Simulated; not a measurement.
# MgGeH (quartet): one geometry, many settings at distance Mg2–H3 = 1.900 Å

What do other methods and options give for MgGeH (quartet) at this geometry, and how long do they take?

Program: an electronic-structure code, Gaussian basis. Level of theory: the settings change from run to run. These are calculated values, not measurements.

18 further runs of the same task are left out: 15 that didn't finish, 3 set aside as unsound or not needed.

### 1 The geometry

The geometry derives from a PBE0/def2-TZVP stationary point (not a proven minimum). One bond is set to the value named and the two fragments are kept rigid. No spin-orbit coupling is included. The filled d shell of Ge may be among the frozen orbitals whatever the setting's name suggests; the logs give the count.

3 atoms, charge 0, spin multiplicity 4.

Atoms are counted from 1 here; the program's logs count them from 0.

Bond lengths: Ge1–Mg2 2.553 Å, Mg2–H3 1.900 Å. Angles: Ge1–Mg2–H3 180.0°.

### 2 CCSDT(Q)/B on ROHF/def2-SVP

Input file in.yaml:

```yaml
crystal:
  periodic: [false, false, false]
  atoms:
    - {symbol: Ge, position_ang: [0.000000, 0.000000, 2.335079]}
    - {symbol: Mg, position_ang: [0.000000, 0.000000, -0.217539]}
    - {symbol: H, position_ang: [0.000000, 0.000000, -2.117539]}
basis:
  gaussian: {orbitals: def2-SVP}
magnetization: {spin_polarized: false, initial_magnetization: 3}
correlation: {method: ccsdt_q_b, electrons: outside_noble_gas, diis_vectors: 1}
scf: {lower_state_search: off}
```

On the command line:

```
dft run in.yaml --threads 1 --pin off --events-out ev --progress --plain --max-ram 2393MiB
```

The log of the run (excerpt; [...] marks lines left out):

```text
Functional definition: HF
  name "HF"
  cite "Fock, Z. Phys. 61, 126 (1930) doi:10.1007/BF01340294"
  parent pbe
[...]
818 factors; integrals over basis functions are off by at most 1.4e-7 eV
[...]
mean field -61910.70007002 eV, -2275.1762629934 hartree, gradient 1.4e-6 eV, S^2 3.750000; 0 other end points of the search recorded, 0 dependent functions left out
19 core orbitals not correlated: weight in the atoms' cores, before any rotation towards them, 1.000 or more for the frozen orbitals, at most 0.000 for the correlated occupied ones
reference -61910.70007002 eV, -2275.1762629934 hartree; 5, 2 occupied and 31, 34 virtual orbitals, 818 factors
second order -2.17710450 eV of doubles, -0.01370592 eV of singles
cycle   1  -2.64092959 eV  change   -4.5e-1 eV  update   6.6e-2
[...]
cycle  34  -2.91874686 eV  change   -1.6e-7 eV  update   6.0e-7
perturbative correction -0.00363407 eV, -0.0001335495 hartree
Total energy: -61913.62245094 eV, -2275.2836585116 hartree
Checks for a lower state left out: stability, starts, cluster_reference, orbital_swaps, neighbouring_geometries, increment
```

Run time: 14 s. Hardware: 1 thread of Arm Neoverse V1, shared host.

From the report: correlation -2.9224 eV; T1 0.024; largest double amplitude 0.05.

### 3 NEVPT2(5,4)/def2-mTZVP

Input file in.yaml:

```yaml
crystal:
  periodic: [false, false, false]
  atoms:
    - {symbol: Ge, position_ang: [0.000000, 0.000000, 2.335079]}
    - {symbol: Mg, position_ang: [0.000000, 0.000000, -0.217539]}
    - {symbol: H, position_ang: [0.000000, 0.000000, -2.117539]}
basis:
  gaussian: {orbitals: def2-mTZVP}
magnetization: {spin_polarized: false, initial_magnetization: 3}
correlation: {method: sc_nevpt2, electrons: outside_noble_gas, active_space: {window: {electrons: 5, orbitals: 4}}}
```

Same command.

The log of the run:

```text
Functional definition: HF
  name "HF"
  cite "Fock, Z. Phys. 61, 126 (1930) doi:10.1007/BF01340294"
  parent pbe
  exchange = exact_x
  correlation = 0
521 factors; integrals over basis functions are off by at most 3.0e-4 eV
mean field evaluation 1: about -61918.5236 eV, gradient 6.1e0 eV
mean field evaluation 2: about -61918.5262 eV, gradient 6.1e0 eV
mean field evaluation 4: about -61919.3721 eV, gradient 1.2e0 eV
mean field evaluation 8: about -61919.4092 eV, gradient 2.0e-1 eV
mean field -61919.41105661 eV, -2275.4963858463 hartree, gradient 2.8e-6 eV, S^2 3.750000; 0 other end points of the search recorded, 0 dependent functions left out
reference -61919.41105661 eV, -2275.4963858463 hartree; 24, 21 occupied and 29, 32 virtual orbitals, 521 factors
state -61919.41105661 eV, -2275.4963858463 hartree
state -61919.41105661 eV, -2275.4963858463 hartree; corrected -61921.20173083 eV, -2275.5621919101 hartree
WARN: 1 active orbitals are nearly empty or full. The corrections depend on them more than the energy does, and are more stable in an active space without them
Total energy: -61921.20173083 eV, -2275.5621919101 hartree
```

Run time: 1.5 s. Hardware: 1 thread of Arm Neoverse V1, shared host.

From the report: 2 determinants; active occupations 2.00, 1.00, 1.00, 1.00. The report marks this result as in doubt.

### 4 CCSD(T) on UHF/def2-SVP

Input file in.yaml:

```yaml
crystal:
  periodic: [false, false, false]
  atoms:
    - {symbol: Ge, position_ang: [0.000000, 0.000000, 2.335079]}
    - {symbol: Mg, position_ang: [0.000000, 0.000000, -0.217539]}
    - {symbol: H, position_ang: [0.000000, 0.000000, -2.117539]}
basis:
  gaussian: {orbitals: def2-SVP, point_charges: [{charge: -0.50, position_ang: [4.309, -0.367, -0.496]}]}
magnetization: {spin_polarized: true, initial_magnetization: 3}
hamiltonian: {pseudopotentials: {relativity: scalar}}
correlation: {method: ccsd_t, electrons: outside_noble_gas}
scf: {lower_state_search: light}
```

The command is unchanged.

The log of the run (excerpt; [...] marks lines left out):

```text
Functional definition: HF
  name "HF"
  cite "Fock, Z. Phys. 61, 126 (1930) doi:10.1007/BF01340294"
  parent pbe
[...]
508 factors; integrals over basis functions are off by at most 5.0e-4 eV
[...]
mean field -62384.81160348 eV, -2292.5995404838 hartree, gradient 2.3e-6 eV, S^2 3.758001; 0 other end points of the search recorded, 0 dependent functions left out
19 core orbitals not correlated: weight in the atoms' cores, before any rotation towards them, 1.000 or more for the frozen orbitals, at most 0.000 for the correlated occupied ones
reference -62384.81160348 eV, -2292.5995404838 hartree; 5, 2 occupied and 31, 34 virtual orbitals, 508 factors
second order -2.14613927 eV of doubles, -0.00000000 eV of singles
cycle   1  -2.59997499 eV  change   -4.5e-1 eV  update   6.1e-2
[...]
cycle  11  -2.79215838 eV  change   -3.1e-7 eV  update   5.8e-6
perturbative correction -0.06448483 eV, -0.0023697737 hartree
Total energy: -62387.66824668 eV, -2292.7045201853 hartree
Relativity: scalar
```

Wall time 1.9 s (1 thread of Arm Neoverse V1, shared host).

From the report: ⟨S²⟩ of the determinant 3.758 (pure quartet: 3.75); correlation -2.8566 eV; T1 0.019; largest double amplitude 0.04.

### 5 BCCD(T)/def2-mTZVP

Input file in.yaml:

```yaml
crystal:
  periodic: [false, false, false]
  atoms:
    - {symbol: Ge, position_ang: [0.000000, 0.000000, 2.335079]}
    - {symbol: Mg, position_ang: [0.000000, 0.000000, -0.217539]}
    - {symbol: H, position_ang: [0.000000, 0.000000, -2.117539]}
basis:
  gaussian: {orbitals: def2-mTZVP}
magnetization: {spin_polarized: false, initial_magnetization: 3}
hamiltonian: {xc: {name: PBE}}
correlation: {method: bccd_t, electrons: outside_noble_gas}
output: {forces: true}
```

Same command.

The log of the run (excerpt; [...] marks lines left out):

```text
Functional definition: PBE
  name "PBE"
  cite "Perdew, Burke & Ernzerhof, Phys. Rev. Lett. 77, 3865 (1996) doi:10.1103/PhysRevLett.77.3865"
  parent pbe
[...]
521 factors; integrals over basis functions are off by at most 3.0e-4 eV
[...]
mean field -61964.21051690 eV, -2277.1427356455 hartree, gradient 8.8e-6 eV, S^2 3.750000; 0 other end points of the search recorded, 0 dependent functions left out
19 core orbitals not correlated: weight in the atoms' cores, before any rotation towards them, 0.999 or more for the frozen orbitals, at most 0.000 for the correlated occupied ones
reference -61918.54625948 eV, -2275.4646051377 hartree; 5, 2 occupied and 29, 32 virtual orbitals, 521 factors
second order -2.03790341 eV of doubles, -0.28267364 eV of singles
cycle   1  -2.71090252 eV  change   -3.9e-1 eV  update   6.0e-2
[...]
cycle  13  -2.86979022 eV  change    3.0e-7 eV  update   8.6e-7
perturbative correction -0.05391298 eV, -0.0019812656 hartree
[...]
Total energy: -61921.46996268 eV, -2275.5720492488 hartree
Atom 0 at     0.000000     0.000000     2.335079 Å, force    -0.000000    -0.000000     0.150629 eV/Å
Atom 1 at     0.000000     0.000000    -0.217539 Å, force    -0.000000    -0.000000    -1.237929 eV/Å
Atom 2 at     0.000000     0.000000    -2.117539 Å, force     0.000000    -0.000000     1.087301 eV/Å
Dipole moment:     0.000000     0.000000    -0.258577 e Å
```

Run time: 6.5 s. Hardware: 1 thread of Arm Neoverse V1, shared host.

From the report: correlation -2.9237 eV; largest double amplitude 0.05.

### 6 The runs in one table

 † marks a result that the program doubts.

```csv
level,correlated,functions,energy (eV),time
CCSDT(Q)/B on ROHF/def2-SVP,outside noble gas,55,-61913.6225,14 s
"NEVPT2(5,4)/def2-mTZVP †",outside noble gas,53,-61921.2017,1.5 s
"CCSD(T) on UHF/def2-SVP (beside a point charge, relativity set)",outside noble gas,55,-62387.6682,1.9 s
BCCD(T)/def2-mTZVP (on PBE orbitals),outside noble gas,53,-61921.4700,6.5 s
```

### 7 Outcome

```
quantity                              value
    runs                                  4
quickest    NEVPT2(5,4)/def2-mTZVP †, 1.5 s
 slowest  CCSDT(Q)/B on ROHF/def2-SVP, 14 s
```

What this shows: Total energies in different bases, with other cores or another treatment of relativity can't be set against each other. CCSDT(Q)/B on ROHF/def2-SVP took 9 times as long as NEVPT2(5,4)/def2-mTZVP †; the jobs differ in more than the method.
